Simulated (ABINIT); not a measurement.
# HfWC2 (R-3m) in ABINIT: single point with PBEsol

Aim: the single point of HfWC2 with PBEsol.

Program: ABINIT 10.8.3 (patched build). These are calculated values, not measurements. Logs are shortened: lines on timing, memory, paths and dates and some standing lists are left out, and cuts for length are marked. The log counts tension as positive stress, the text compression.

### 1 The undisturbed crystal

Symmetry: R-3m, No. 166, trigonal system. The conventional cell has a = 3.176 Å, b = 3.176 Å, c = 15.639 Å, α = 90.00°, β = 90.00°, γ = 120.00°. W (site symmetry -3m) has 6 C at 2.21 Å as nearest neighbours. Hf (site symmetry -3m) is surrounded by 6 C at 2.29 Å. Around C (site symmetry 3m) lie 3 W at 2.21 Å and 3 Hf at 2.29 Å.

The cell comes from a database or a generator and needn't be the stable form of this composition.

### 2 Single point, PBEsol (atoms moved at random, drawn with an rms of 0.05 Å)

run.abi reads:

```
pp_dirpath "./"
pseudos "W.upf, Hf.upf, C.upf"

acell 10.4429858654 10.4429858654 10.4429858654
rprim
     0.2873732155     0.1659150033     0.9433392002
    -0.2873732155     0.1659150033     0.9433392002
     0.0000000000    -0.3318300066     0.9433392002
ntypat 3
znucl 74 72 6
natom 4
typat 1 2 3 3
xred
     0.5043340000     0.4967610000     0.5050360000
     0.0004240000     0.0014940000     0.0085840000
     0.7556420000     0.7471760000     0.7619470000
     0.2573240000     0.2434160000     0.2382820000
chkprim 0
chksymtnons 0
tolsym 1.0e-6

ecut 41.0

kptopt 1
ngkpt 10 10 10
nshiftk 1
shiftk 0.0 0.0 0.0

ixc -116133

nband 21
occopt 3
tsmear 0.00183747

nstep 100
tolvrs 1.0e-10

iomode 3
prtwf 0
prtden 0
prteig 0
prtebands 0
enunit 2
```

Potentials or basis: PseudoDojo NC SR PBEsol v0.4.1 standard.

Launch:

```sh
mpirun --bind-to none -np 4 abinit run.abi > log 2>&1
```

run.abo:

```text
.Version 10.8.3 of ABINIT
 Symmetries : space group P1 (#  1); Bravais aP (primitive triclinic)
================================================================================
 Values of the parameters that define the memory need of the present run
     intxc =       0    ionmov =       0      iscf =       7    lmnmax =       8
     lnmax =       8     mgfft =      64  mpssoang =       4    mqgrid =    3001
     natom =       4  nloc_mem =       1    nspden =       1   nspinor =       1
    nsppol =       1      nsym =       1    n1xccc =    2501    ntypat =       3
    occopt =       3   xclevel =       2
       mpw =        3875          nfft =      262144          nkpt =         504
================================================================================
================================================================================

--------------------------------------------------------------------------------
------------- Echo of variables that govern the present computation ------------
--------------------------------------------------------------------------------
 -outvars: echo values of preprocessed input variables --------
            acell      1.0442985865E+01  1.0442985865E+01  1.0442985865E+01 Bohr
              amu      1.83850000E+02  1.78490000E+02  1.20110000E+01
          chkprim           0
      chksymtnons           0
             ecut      4.10000000E+01 Hartree
           enunit           2
                       outvar_i_n : Printing only first  50 k-points.
              ixc     -116133
                       outvar_i_n : Printing only first  50 k-points.
         kptrlatt       10    0    0      0   10    0      0    0   10
          kptrlen      6.00206885E+01
            natom           4
            nband          21
            ngfft          64      64      64
             nkpt         504
            nstep         100
             nsym           1
           ntypat           3
                       prtocc : prtvol=0, do not print more k-points.
           occopt           3
           prtden           0
        prtebands           0
           prteig           0
            prtwf           0
            rprim      2.8737321550E-01  1.6591500330E-01  9.4333920020E-01
                      -2.8737321550E-01  1.6591500330E-01  9.4333920020E-01
                       0.0000000000E+00 -3.3183000660E-01  9.4333920020E-01
          spgroup           1
           tolsym      1.00000000E-06
           tolvrs      1.00000000E-10
           tsmear      1.83747000E-03 Hartree
            typat      1  2  3  3
                       outvars : Printing only first  50 k-points.
           xangst      1.2026522472E-02 -8.2308124923E-03  7.8515690092E+00
                      -1.6992445590E-03 -1.3982387268E-02  5.4747679806E-02
                       1.3444677044E-02 -1.9324117644E-02  1.1806382504E+01
                       2.2087003109E-02  2.2166438990E-02  3.8525747311E+00
            xcart      2.2726833720E-02 -1.5553981404E-02  1.4837315086E+01
                      -3.2111068375E-03 -2.6422882523E-02  1.0345812086E-01
                       2.5406757464E-02 -3.6517289971E-02  2.2310829470E+01
                       4.1738386819E-02  4.1888498878E-02  7.2803111213E+00
             xred      5.0433400000E-01  4.9676100000E-01  5.0503600000E-01
                       4.2400000000E-04  1.4940000000E-03  8.5840000000E-03
                       7.5564200000E-01  7.4717600000E-01  7.6194700000E-01
                       2.5732400000E-01  2.4341600000E-01  2.3828200000E-01
            znucl       74.00000   72.00000    6.00000

================================================================================

 chkinp: Checking input parameters for consistency.

================================================================================
== DATASET  1 ==================================================================

--- !DatasetInfo
iteration_state: {dtset: 1, }
dimensions: {natom: 4, nkpt: 504, mband: 21, nsppol: 1, nspinor: 1, nspden: 1, mpw: 3875, }
cutoff_energies: {ecut:  41.0, pawecutdg:  -1.0, }
electrons: {nelect:   3.40000000E+01, charge:   0.00000000E+00, occopt:   3.00000000E+00, tsmear:   1.83747000E-03, }
meta: {optdriver: 0, ionmov: 0, optcell: 0, iscf: 7, paral_kgb: 0, }
...

 Real(R)+Recip(G) space primitive vectors, cartesian coordinates (Bohr,Bohr^-1):
 R(1)=  3.0010344  1.7326480  9.8512779  G(1)=  0.1666092  0.0961919  0.0338366
 R(2)= -3.0010344  1.7326480  9.8512779  G(2)= -0.1666092  0.0961919  0.0338366
 R(3)=  0.0000000 -3.4652961  9.8512779  G(3)=  0.0000000 -0.1923838  0.0338366
 Unit cell volume ucvol=  3.0734429E+02 bohr^3
 Angles (23,13,12)=  3.34015189E+01  3.34015189E+01  3.34015189E+01 degrees
[... 67 lines left out ...]
- [  4.34085667E-06,   8.78776878E-06,   2.78110349E-04, ]
pressure_GPa:  -8.0571E+00
xred      :
- [  5.0433E-01,   4.9676E-01,   5.0504E-01,  W]
- [  4.2400E-04,   1.4940E-03,   8.5840E-03, Hf]
- [  7.5564E-01,   7.4718E-01,   7.6195E-01,  C]
- [  2.5732E-01,   2.4342E-01,   2.3828E-01,  C]
cartesian_forces: # hartree/bohr
- [  1.69762630E-03,   2.36738763E-03,  -5.74798765E-03, ]
- [  3.95044619E-03,   2.71615758E-03,  -9.49058019E-03, ]
- [ -1.74901010E-03,   3.54293336E-03,   8.39426538E-03, ]
- [ -3.89906238E-03,  -8.62647857E-03,   6.84430245E-03, ]
force_length_stats: {min:   6.44405317E-03, max:   1.16817506E-02, mean:   9.50904667E-03, }
...

 Integrated electronic density in atomic spheres:
 ------------------------------------------------
 Atom  Sphere_radius  Integrated_density
    1        2.00000         10.12067914
    2        2.00000          8.46917696
    3        2.00000          3.99788238
    4        2.00000          3.98171560
================================================================================

 ----iterations are completed or convergence reached----

 Mean square residual over all n,k,spin=   37.960E-07; max=  19.071E-04
 reduced coordinates (array xred) for    4 atoms
       0.504334000000      0.496761000000      0.505036000000
       0.000424000000      0.001494000000      0.008584000000
       0.755642000000      0.747176000000      0.761947000000
       0.257324000000      0.243416000000      0.238282000000
 rms dE/dt=  7.7706E-02; max dE/dt=  1.0291E-01; dE/dt below (all hartree)
    1       0.047428562074      0.057617832973      0.064828748616
    2       0.076932795738      0.100643646727      0.102906659055
    3      -0.083584035647     -0.094081713739     -0.070416902616
    4      -0.040777231457     -0.064179671378     -0.097318402285

 cartesian coordinates (angstrom) at end:
    1      0.01202652247240    -0.00823081249227     7.85156900915213
    2     -0.00169924455902    -0.01398238726825     0.05474767980615
    3      0.01344467704363    -0.01932411764365    11.80638250392059
    4      0.02208700310923     0.02216643898998     3.85257473107029

 cartesian forces (hartree/bohr) at end:
    1      0.00169762629782     0.00236738762821    -0.00574798764812
    2      0.00395044618668     0.00271615758309    -0.00949058018614
    3     -0.00174901010202     0.00354293335614     0.00839426538295
    4     -0.00389906238248    -0.00862647856744     0.00684430245130
 frms,max,avg= 5.6059408E-03 9.4905802E-03   1.614E-10  4.869E-10 -2.437E-09 h/b

 cartesian forces (eV/Angstrom) at end:
    1      0.08729545409537     0.12173596644323    -0.29557340889499
    2      0.20314011051095     0.13967043860851    -0.48802525505217
    3     -0.08993771554397     0.18218495822715     0.43165048122920
    4     -0.20049784906235    -0.44359136327889     0.35194818271796
 frms,max,avg= 2.8826907E-01 4.8802526E-01   8.299E-09  2.504E-08 -1.253E-07 e/A
 length scales= 10.442985865400 10.442985865400 10.442985865400 bohr
              =  5.526190130003  5.526190130003  5.526190130003 angstroms
 Fermi (or HOMO) energy (hartree) =   0.55118   Average Vxc (hartree)=  -0.50004
 Eigenvalues (hartree) for nkpt= 504  k points:
 kpt#   1, nband= 21, wtk=  0.00100, kpt=  0.0000  0.0000  0.0000 (reduced coord)
  -2.20643   -1.72209   -0.88919   -0.88730   -0.88679   -0.58006   -0.56206   -0.56197
   0.02295    0.18347    0.24860    0.35666    0.35724    0.50199    0.50323    0.50878
   0.54122    0.54419    0.54611    0.58977    0.59242
      occupation numbers for kpt#   1
   2.00000    2.00000    2.00000    2.00000    2.00000    2.00000    2.00000    2.00000
   2.00000    2.00000    2.00000    2.00000    2.00000    2.00000    2.00000    2.00000
   1.99118    1.95644    1.88086    0.00000    0.00000
 prteigrs : prtvol=0 or 1, do not print more k-points.

 Fermi (or HOMO) energy (eV) =  14.99846   Average Vxc (eV)= -13.60687
 Eigenvalues (   eV  ) for nkpt= 504  k points:
 kpt#   1, nband= 21, wtk=  0.00100, kpt=  0.0000  0.0000  0.0000 (reduced coord)
 -60.04002  -46.86044  -24.19622  -24.14476  -24.13070  -15.78413  -15.29449  -15.29192
   0.62457    4.99254    6.76476    9.70532    9.72112   13.65987   13.69366   13.84456
  14.72746   14.80822   14.86050   16.04844   16.12044
 prteigrs : prtvol=0 or 1, do not print more k-points.

--- !EnergyTerms
iteration_state     : {dtset: 1, }
comment             : Components of total free energy in Hartree
kinetic             :  4.28709345354989E+01
hartree             :  1.56613116781274E+01
xc                  : -3.49186152736844E+01
Ewald energy        : -1.13079501433472E+02
psp_core            :  4.66867474166447E+00
local_psp           : -7.43248944490626E+01
non_local_psp       :  1.48251098017007E+01
internal            : -1.44296980399228E+02
'-kT*entropy'       : -3.50898650445871E-04
total_energy        : -1.44297331297878E+02
total_energy_eV     : -3.92653041621085E+03
band_energy         : -1.05751788650837E+01
...

 Cartesian components of stress tensor (hartree/bohr^3)
  sigma(1 1)=  2.72588297E-04  sigma(3 2)=  8.78776878E-06
  sigma(2 2)=  2.70869056E-04  sigma(3 1)=  4.34085667E-06
  sigma(3 3)=  2.78110349E-04  sigma(2 1)=  2.16582290E-06

-Cartesian components of stress tensor (GPa)         [Pressure= -8.0571E+00 GPa]
- sigma(1 1)=  8.01982458E+00  sigma(3 2)=  2.58545084E-01
- sigma(2 2)=  7.96924275E+00  sigma(3 1)=  1.27712413E-01
- sigma(3 3)=  8.18228896E+00  sigma(2 1)=  6.37207095E-02

== END DATASET(S) ==============================================================
================================================================================

 -outvars: echo values of variables after computation  --------
            acell      1.0442985865E+01  1.0442985865E+01  1.0442985865E+01 Bohr
           etotal     -1.4429733130E+02
            fcart      1.6976262978E-03  2.3673876282E-03 -5.7479876481E-03
                       3.9504461867E-03  2.7161575831E-03 -9.4905801861E-03
                      -1.7490101020E-03  3.5429333561E-03  8.3942653830E-03
                      -3.8990623825E-03 -8.6264785674E-03  6.8443024513E-03
            rprim      2.8737321550E-01  1.6591500330E-01  9.4333920020E-01
                      -2.8737321550E-01  1.6591500330E-01  9.4333920020E-01
                       0.0000000000E+00 -3.3183000660E-01  9.4333920020E-01
           strten      2.7258829684E-04  2.7086905550E-04  2.7811034898E-04
                       8.7877687832E-06  4.3408566710E-06  2.1658228951E-06
           xangst      1.2026522472E-02 -8.2308124923E-03  7.8515690092E+00
                      -1.6992445590E-03 -1.3982387268E-02  5.4747679806E-02
                       1.3444677044E-02 -1.9324117644E-02  1.1806382504E+01
                       2.2087003109E-02  2.2166438990E-02  3.8525747311E+00
             xred      5.0433400000E-01  4.9676100000E-01  5.0503600000E-01
                       4.2400000000E-04  1.4940000000E-03  8.5840000000E-03
                       7.5564200000E-01  7.4717600000E-01  7.6194700000E-01
                       2.5732400000E-01  2.4341600000E-01  2.3828200000E-01
 Calculation completed.
```

Wall time 14 min (4 MPI ranks of Arm Neoverse V2, shared host); peak memory 1.2 GiB.

Results:

* Free energy: -3926.5304 eV
* Pressure: -8.1 GPa
* Largest force: 0.601 eV/Å
* Band gap on the k mesh: none (metal or under the smearing width)
* Valence electrons inside the program's atomic spheres: W 10.12; Hf 8.47; C 4.00, 3.98

Forces on the atoms (eV/Å):
```
W    0.087  0.122 -0.296
Hf   0.203  0.140 -0.488
C   -0.090  0.182  0.432
C   -0.200 -0.444  0.352
```

Stress tensor (GPa, compression positive):
```
-8.02 -0.06 -0.13
-0.06 -7.97 -0.26
-0.13 -0.26 -8.18
```

Levels at points of the mesh, in eV from the Fermi level:
| k point | band 14 | band 15 | band 16 | band 17 | band 18 | band 19 | band 20 | band 21 |
| --- | --- | --- | --- | --- | --- | --- | --- | --- |
| (0.00, 0.00, 0.00) | -1.34 | -1.30 | -1.15 | -0.27 | -0.19 | -0.14 | 1.05 | 1.12 |
| (0.50, 0.00, 0.00) | -4.47 | -4.30 | -3.22 | -0.64 | 0.42 | 1.59 | 2.27 | 5.47 |
| (0.00, 0.50, 0.00) | -4.50 | -4.26 | -3.23 | -0.65 | 0.41 | 1.59 | 2.26 | 5.48 |
| (0.50, 0.50, 0.00) | -4.26 | -4.01 | -1.51 | -1.46 | 1.48 | 2.06 | 3.02 | 3.31 |
| (0.00, 0.00, 0.50) | -4.55 | -4.20 | -3.28 | -0.70 | 0.48 | 1.59 | 2.23 | 5.50 |
| (0.50, 0.00, 0.50) | -4.27 | -3.97 | -1.51 | -1.43 | 1.47 | 2.09 | 3.05 | 3.31 |
| (0.00, 0.50, 0.50) | -4.27 | -3.97 | -1.52 | -1.42 | 1.47 | 2.09 | 3.07 | 3.31 |
| (0.50, 0.50, 0.50) | -4.42 | -2.85 | -2.83 | -0.65 | -0.56 | 0.91 | 1.70 | 2.12 |
